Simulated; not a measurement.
# KCaF3: normal modes

The task, for KCaF3: relax the cell and get the zone-centre phonons.

Program: an electronic-structure code. Level of theory: DFT PBE, scalar-relativistic, plane waves, PAW. These are calculated values, not measurements.

**1. Starting point**

It takes space group Pm-3m (No. 221, cubic). Conventional cell: a = 4.482 Å, b = 4.482 Å, c = 4.482 Å, α = 90.00°, β = 90.00°, γ = 90.00°. K (site symmetry m-3m) has 12 F at 3.17 Å as nearest neighbours. Ca (site symmetry m-3m) has 6 F at 2.24 Å as nearest neighbours. F (site symmetry 4/mmm) has 2 Ca at 2.24 Å and 4 K at 3.17 Å as nearest neighbours.

Structure file:

```
K Ca F
1.0
     4.48173    0.00000    0.00000
     0.00000    4.48173    0.00000
     0.00000    0.00000    4.48173
K Ca F
1 1 3
Direct
  0.50000 0.50000 0.50000
  0.00000 0.00000 0.00000
  0.00000 0.50000 0.00000
  0.00000 0.00000 0.50000
  0.50000 0.00000 0.00000
```

The structure comes from the Materials Project (structure only). Such an entry need not be the stable form.

**2. A first look on a coarse mesh**

Contents of input.yaml:

```yaml
crystal:
  lattice:
    - [4.481726, 0.0, 0.0]
    - [0.0, 4.481726, 0.0]
    - [0.0, 0.0, 4.481726]
  atoms:
    - { symbol: K, position: [0.5, 0.5, 0.5] }
    - { symbol: Ca, position: [0.0, 0.0, 0.0] }
    - { symbol: F, position: [0.0, 0.5, 0.0] }
    - { symbol: F, position: [0.0, 0.0, 0.5] }
    - { symbol: F, position: [0.5, 0.0, 0.0] }
basis:
  ecutwfc: 420
kpoints:
  mp_grid: { grid: [4, 4, 4] }
hamiltonian:
  xc: pbe
scf:
  occupations: { method: gaussian, width: 0.1 }
output:
  forces: true
  stress: true
  eigenvalues: true
```

Command:

```sh
> dft run input.yaml --threads 2 --pin off --max-ram 5120MiB --backend cpu --events-out ev --progress --plain --runs-dir out
```

Log, shortened:

```text
[...]
SCF converged after 6 iterations
Free energy (F): -5788.583062 eV
[...]
E sigma→0 (E₀):  -5788.583062 eV
Fermi energy:    4.234023 eV
[...]
--- Forces (eV/Å), atoms counted from 1 ---
  atom   1  K      0.00000000    -0.00000000     0.00000000
  atom   2  Ca    -0.00000000     0.00000000     0.00000000
  atom   3  F      0.00000000     0.00000000     0.00000000
  atom   4  F      0.00000000    -0.00000000     0.00000000
  atom   5  F      0.00000000    -0.00000000     0.00000000
[...]
--- Stress (GPa, compression-positive) ---
       -0.155495       0.000000       0.000000
        0.000000      -0.155495      -0.000000
        0.000000       0.000000      -0.155495
  P = ⅓ Tr σ = -0.1555 GPa (-1.555 kbar)
--- Band table (eV; the first three rows and the last of 10) ---
  k-point 0: bands = ["-34.3384", "-25.5498", "-18.0304", "-17.9228", "-17.9228", "-15.4813", "-15.4813", "-15.4813", "-9.0050", "-9.0050", "-9.0050", "0.2873", "0.2873", "0.2873", "0.7843", "0.7843", "0.7843", "0.9876", "0.9876", "0.9876", "7.3055", "10.0574", "10.0574", "10.0574"]
[...]
```

Wall time 0.84 s (2 threads of Arm Neoverse V1, shared host); peak memory 0.31 GiB.

The probe gives pressure -0.2 GPa, largest force 0.00 eV/Å, gap on this mesh 6.14 eV. By this gap the next run takes a mesh of 6×6×6 and a smearing of 0.02 eV.

**3. Relaxing cell and atoms**

Edit input.yaml of step 2 so:

```diff
@@ -14,3 +14,3 @@
 kpoints:
-  mp_grid: { grid: [4, 4, 4] }
+  mp_grid: { grid: [6, 6, 6] }
 hamiltonian:
@@ -18,3 +18,3 @@
 scf:
-  occupations: { method: gaussian, width: 0.1 }
+  occupations: { method: gaussian, width: 0.02 }
 output:
@@ -23 +23,10 @@
   eigenvalues: true
+  write_density: true
+  write_potential: true
+  elf: true
+  volumetric_format: npy
+relax:
+  adjacent_minimum: "off"
+  f_tol: 0.005
+  max_steps: 80
+  cell: { stress_tol: 0.05 }
```

Command:

```sh
> dft run input.yaml --threads 2 --pin off --max-ram 5120MiB --backend cpu --events-out ev --progress --plain --runs-dir out
```

Log, shortened:

```text
Warning: RAYON_NUM_THREADS=2 ignored (pool sized by the plan → 2); use --threads N
[...]
Pseudopotentials: kind: paw
Pseudopotential: K, paw, valence charge 9, recommended cutoff 420 eV (normal), K.paw
Pseudopotential: Ca, paw, valence charge 10, recommended cutoff 420 eV (normal), Ca.paw
Pseudopotential: F, paw, valence charge 7, recommended cutoff 420 eV (normal), F.paw
Functional definition: PBE
[...]
Crystal: 5 atoms, lattice volume = 90.019 Å³
Basis set: ecut = 420 eV, 1791 PW (Γ), exchange–correlation on 60×60×60 points (8 copies of the dense FFT grid, shifted against one another)
Bands: 25, of which v1, the nominal top of the filled ones, is band 20 counted from 1 (19 counted from 0)
Symmetry: 48 space group operations
Space group: Pm-3m (ITA 221), of the structure as read, at distance tolerance 4.5e-5 Å
k-points: 20 of 216
[...]
--- Relaxed structure (2 steps of the walk, 2 accepted, 1 SCFs on fresh bases) ---
  F+E_penalty+E_count = -5788.58354078 eV   max|allowed force component| = 4.497e-30 eV/Å   (the final SCF, on the basis selected at the relaxed cell)
  cell:  # Å, volume = 89.7969 Å³
    - [4.478030552272204, 2.407412430484045e-35, 1.6049416203226965e-35]
    - [-8.024708101613482e-36, 4.478030552272204, 4.012354050806741e-36]
    - [-1.6049416203226965e-35, 4.012354050806741e-36, 4.478030552272204]
  atoms:
    - { symbol: K, position: [0.5, 0.5, 0.5] }
    - { symbol: Ca, position: [4.476349123983417e-37, -1.007178552896269e-37, 1.3988591012448182e-37] }
    - { symbol: F, position: [-4.476349123983418e-37, 0.5, -1.3988591012448192e-38] }
    - { symbol: F, position: [-4.476349123983418e-37, -4.4763491239834165e-38, 0.5] }
    - { symbol: F, position: [0.5, 3.9168054834854905e-38, -1.3988591012448276e-38] }
```

It took 4.7 s on 2 threads of Arm Neoverse V1, shared host; peak memory 0.36 GiB.

Step by step:

```csv
step,energy from step 1 (eV/cell),largest force component (eV/Å),pressure (GPa),volume (Å³)
1,0.0000,0.0000,-0.16,90.02
2,-0.0007,0.0000,-0.02,89.80
3,-0.0001,0.0000,-0.04,89.80
```

Step 1 is the start. Step 3 repeats the geometry before it on a plane-wave basis chosen anew for that cell, so its energy is not comparable with the rows above.

|  | before | after | change |
| --- | --- | --- | --- |
| a (Å) | 4.482 | 4.478 | -0.1 % |
| b (Å) | 4.482 | 4.478 | -0.1 % |
| c (Å) | 4.482 | 4.478 | -0.1 % |
| volume (Å³/atom) | 18.00 | 17.96 | -0.2 % |
| shortest distance (Å) | 2.241 | 2.239 | -0.1 % |
| space group (0.01 Å) | Pm-3m | Pm-3m | same |

The run keeps the 48 symmetry operations of the start, so it could not have lowered the symmetry.

Density in the ac plane at y = 0.000 (fractional), which holds Ca and F.

Ten even steps from '0' (0.01 e/Å³) to '9' (13.38 e/Å³):
```
443200000136763100000234
322100000013331000000122
111000000000100000000011
000000000000000000000000
000000000000000000000000
000000000000000000000000
100000000000000000000000
331000000000000000000013
763100000000000000000136
984100000000000000000148
763100000000000000000136
331000000000000000000013
100000000000000000000000
000000000000000000000000
000000000000000000000000
000000000000000000000000
111000000000100000000011
322100000013331000000122
443200000136763100000234
543210000258985200001234
```
Columns run along a and rows up along c, over one cell in 24 and 20 even steps from the bottom left corner. Atoms in the plane (fractional): Ca at (0.00, 0.00), F at (1.00, 0.50), F at (0.50, 1.00).

ELF in the same plane.

Ten even steps from '0' (0.00) to '9' (0.86):
```
999983137987778973138999
999962036899999863026999
998731025789998752013789
543210013567776531001234
111000001244544210000011
444321000012221000012344
998763100000000000136789
999976310000000001367999
679987420000000002478997
568987521000000012578986
679987420000000002478997
999976310000000001367999
998763100000000000136789
444321000012221000012344
111000001244544210000011
543210013567776531001234
998731025789998752013789
999962036899999863026999
999983137987778973138999
889984137986568973148998
```
Columns run along a and rows up along c, over one cell in 24 and 20 even steps from the bottom left corner. Atoms in the plane (fractional): Ca at (0.00, 0.00), F at (1.00, 0.50), F at (0.50, 1.00).

Both are smooth PAW fields of the valence electrons: close to the nuclei they are not physical.

Outside the cores ELF peaks at 0.81 in the shell around F, 0.6 Å from F.

**4. The reference: the undisturbed cell on the scan's mesh**

Contents of input.yaml:

```yaml
crystal:
  lattice:
    - [4.4780305523, 0.0, 0.0]
    - [0.0, 4.4780305523, 0.0]
    - [0.0, 0.0, 8.9560611045]
  atoms:
    - { symbol: K, position: [0.5, 0.5, 0.25] }
    - { symbol: K, position: [0.5, 0.5, 0.75] }
    - { symbol: Ca, position: [0.0, 0.0, 0.0] }
    - { symbol: Ca, position: [0.0, 0.0, 0.5] }
    - { symbol: F, position: [0.0, 0.5, 0.5] }
    - { symbol: F, position: [0.0, 0.5, 0.0] }
    - { symbol: F, position: [0.0, 0.0, 0.25] }
    - { symbol: F, position: [0.0, 0.0, 0.75] }
    - { symbol: F, position: [0.5, 0.0, 0.5] }
    - { symbol: F, position: [0.5, 0.0, 0.0] }
basis:
  ecutwfc: 420
kpoints:
  mp_grid: { grid: [6, 6, 4] }
hamiltonian:
  xc: pbe
scf:
  occupations: { method: gaussian, width: 0.05 }
output:
  forces: true
  stress: true
  eigenvalues: true
  write_density: true
  write_potential: true
  elf: true
  volumetric_format: npy
```

Command:

```sh
> dft run input.yaml --threads 2 --pin off --max-ram 5120MiB --backend cpu --events-out ev --progress --plain --runs-dir out
```

Log, shortened:

```text
Warning: RAYON_NUM_THREADS=2 ignored (pool sized by the plan → 2); use --threads N
[...]
[... 5 set-up lines as earlier in the session ...]
[...]
Crystal: 10 atoms, lattice volume = 179.594 Å³
Basis set: ecut = 420 eV, 3493 PW (Γ), exchange–correlation on 60×60×120 points (8 copies of the dense FFT grid, shifted against one another)
Bands: 50, of which v1, the nominal top of the filled ones, is band 40 counted from 1 (39 counted from 0)
Symmetry: 32 space group operations
Space group: Pm-3m (ITA 221), of the structure as read, at distance tolerance 5.6e-5 Å
k-points: 30 of 144
[...]
SCF iter   6: F=-11577.167201 eV  HF=-11577.167201 eV  |F-HF|=1.05e-8  |Δ(HF+E_count)|=   4.51e-7  Δρ=3.34e-6  dr2=1.70e-8  ethr=1.25e-10  ⟨swp⟩=11.7  Hψ=9830  notcnv=0
[...]
SCF converged after 6 iterations
Free energy (F): -11577.167201 eV
[...]
E sigma→0 (E₀):  -11577.167201 eV
Fermi energy:    4.256111 eV
[...]
--- Forces (eV/Å), atoms counted from 1 ---
  atom   1  K      0.00000000     0.00000000    -0.00000000
  atom   2  K      0.00000000     0.00000000     0.00000000
  atom   3  Ca    -0.00000000    -0.00000000     0.00000000
  atom   4  Ca     0.00000000     0.00000000     0.00000000
  atom   5  F      0.00000000     0.00000000     0.00000000
  atom   6  F      0.00000000     0.00000000     0.00000000
  atom   7  F      0.00000000     0.00000000     0.00000000
  atom   8  F      0.00000000     0.00000000     0.00000000
[...]
--- Stress (GPa, compression-positive) ---
       -0.038460       0.000000       0.000000
        0.000000      -0.038460       0.000000
        0.000000       0.000000      -0.038147
  P = ⅓ Tr σ = -0.0384 GPa (-0.384 kbar)
--- Band table (eV; the first three rows and the last of 30) ---
[...]
```

It took 9.3 s on 2 threads of Arm Neoverse V1, shared host; peak memory 0.52 GiB.

Density in the ac plane at y = 0.000 (fractional), which holds Ca and F.

Ten even steps from ' ' (0.01 e/Å³) to '@' (13.52 e/Å³):
```
--::      ..--..      ::
                        
                        
--..                  ..
@@==                  ==
--..                  ..
                        
                        
--::      ..--..      ::
++--..    ==@@==    ..--
--::      ..--..      ::
                        
                        
--..                  ..
@@==                  ==
--..                  ..
                        
                        
--::      ..--..      ::
++--..    ++@@++    ..--
```
Columns run along a and rows up along c, over one cell in 12 and 20 even steps from the bottom left corner. Atoms in the plane (fractional): Ca at (0.00, 0.00), Ca at (0.00, 0.50), F at (0.00, 0.25), F at (0.00, 0.75), F at (0.50, 0.50), F at (0.50, 0.00).

ELF in the same plane.

Values, 12 rows by 6 columns:
```
0.73 0.24 0.41 0.76 0.41 0.24
0.67 0.40 0.02 0.09 0.02 0.40
0.43 0.77 0.09 0.00 0.09 0.77
0.72 0.41 0.02 0.07 0.02 0.41
0.73 0.25 0.41 0.76 0.41 0.25
0.73 0.74 0.68 0.48 0.68 0.74
0.73 0.25 0.41 0.76 0.41 0.25
0.72 0.41 0.02 0.07 0.02 0.41
0.43 0.77 0.09 0.00 0.09 0.77
0.67 0.40 0.02 0.09 0.02 0.40
0.73 0.24 0.41 0.76 0.41 0.24
0.72 0.75 0.68 0.44 0.68 0.75
```
Columns run along a and rows up along c, over one cell in 6 and 12 even steps from the bottom left corner. Atoms in the plane (fractional): Ca at (0.00, 0.00), Ca at (0.00, 0.50), F at (0.00, 0.25), F at (0.00, 0.75), F at (0.50, 0.50), F at (0.50, 0.00).

Both are smooth PAW fields of the valence electrons: close to the nuclei they are not physical.

Maxima of ELF outside the ion cores: 0.82 in the shell around F, 0.6 Å from F.

The cell is repeated 2 times, 10 atoms in all. Reference values: F = -11577.1672 eV; pressure -0.04 GPa; largest force 0.000 eV/Å; gap on the mesh 6.16 eV.

**5. Harmonic modes of this cell**

Edit input.yaml of step 4 so:

```diff
@@ -25,8 +25,8 @@
 output:
-  forces: true
-  stress: true
   eigenvalues: true
-  write_density: true
-  write_potential: true
-  elf: true
-  volumetric_format: npy
+phonons:
+  method: fd
+  supercell: [1, 1, 1]
+  amplitude: 0.02
+  eigenvectors: true
+  dielectric: false
```

Command:

```sh
> dft run input.yaml --threads 2 --pin off --max-ram 5120MiB --backend cpu --events-out ev --progress --plain --runs-dir out
```

Log, shortened:

```text
Warning: RAYON_NUM_THREADS=2 ignored (pool sized by the plan → 2); use --threads N
[...]
[... 5 set-up lines as earlier in the session ...]
[...]
Crystal: 10 atoms, lattice volume = 179.594 Å³
Basis set: ecut = 420 eV, 3493 PW (Γ), exchange–correlation on 60×60×120 points (8 copies of the dense FFT grid, shifted against one another)
Bands: 50, of which v1, the nominal top of the filled ones, is band 40 counted from 1 (39 counted from 0)
[... 1 set-up line as earlier in the session ...]
k-points: 30 of 144
[...]
SCF iter   1: F=—  HF=-11577.160776 eV  |F-HF|=—  |Δ(HF+E_count)|=         —  Δρ=4.23e-4  dr2=1.34e-4  ethr=1.77e-3  ⟨swp⟩=10.0  Hψ=7204  notcnv=0  defer=3
[...]
  atom   8  F      0.00000000     0.00000000     0.00000000
[...]
--- Band table (eV; the first three rows and the last of 30) ---
[...]
--- Phonons: 4 displaced members + reference (amplitude 0.02 Å, Σ member SCF iterations 38) ---
  symmetry images taken by strict's conditions (phonons.symmetry_images: auto; settled by no image being taken that strict refuses)
  ASR residual: 2.328e-3 → 0.000e0 eV/Å²; symmetrization residual: 5.616e-4 eV/Å²
  largest component of a force at the reference: 2.7e-29 eV/Å
  ASR residual per site (eV/Å²): 3.59e-4 3.59e-4 2.33e-3 2.33e-3 1.62e-3 1.62e-3 1.59e-3 1.59e-3 1.62e-3 1.62e-3
  Γ frequencies (cm⁻¹): -36.95 -36.94 -36.94 -17.22 -17.22 0.00 0.00 0.00 37.91 37.91 67.86 67.86 67.88 86.80 109.82 113.77 113.77 146.27 159.09 159.09 185.31 185.31 185.32 337.80 391.55 391.55 392.21 392.21 392.22 424.67
  density of states and harmonic sums: on the 14×14×7 q-mesh, interpolated from the force constants of a 1×1×1 supercell (no non-analytic term)
  largest difference from the sums on the solved wave vectors: F 1.42e0 eV, S 2.03e-3 and C_V 6.07e-4 eV/K
[...]
```

Run time: 99 s. Hardware: 2 threads of Arm Neoverse V1, shared host; peak memory 0.79 GiB.

The modes, lowest first (cm⁻¹, without the LO–TO term): 1: 37i, 2: 37i, 3: 37i, 4: 17i, 5: 17i, 6: 0, 7: 0, 8: 0, 9: 38, 10: 38, 11: 68, 12: 68, 13: 68, 14: 87, 15: 110, 16: 114, 17: 114, 18: 146, 19: 159, 20: 159, 21: 185, 22: 185, 23: 185, 24: 338, 25: 392, 26: 392, 27: 392, 28: 392, 29: 392, 30: 425. The cell doubles the primitive one, so its zone centre also holds the primitive cell's point q = (0, 0, 1/2). Three modes near zero are the rigid translations.

**6. What came out**

```
                                                               quantity                                                                      value
                                                           relaxed cell  a = 4.478 Å, b = 4.478 Å, c = 4.478 Å, α = 90.00°, β = 90.00°, γ = 90.00°
                                                   space group (0.01 Å)                                                            Pm-3m (No. 221)
                                                                 volume                                                              17.96 Å³/atom
formation energy (elements from runs with the same settings, not shown)                                                              -3.43 eV/atom
                                                                  modes                                                    30 from 37i to 425 cm⁻¹
```

The volume hardly moved (-0.2 %). 5 modes are unstable at this geometry, the strongest at 37i cm⁻¹.
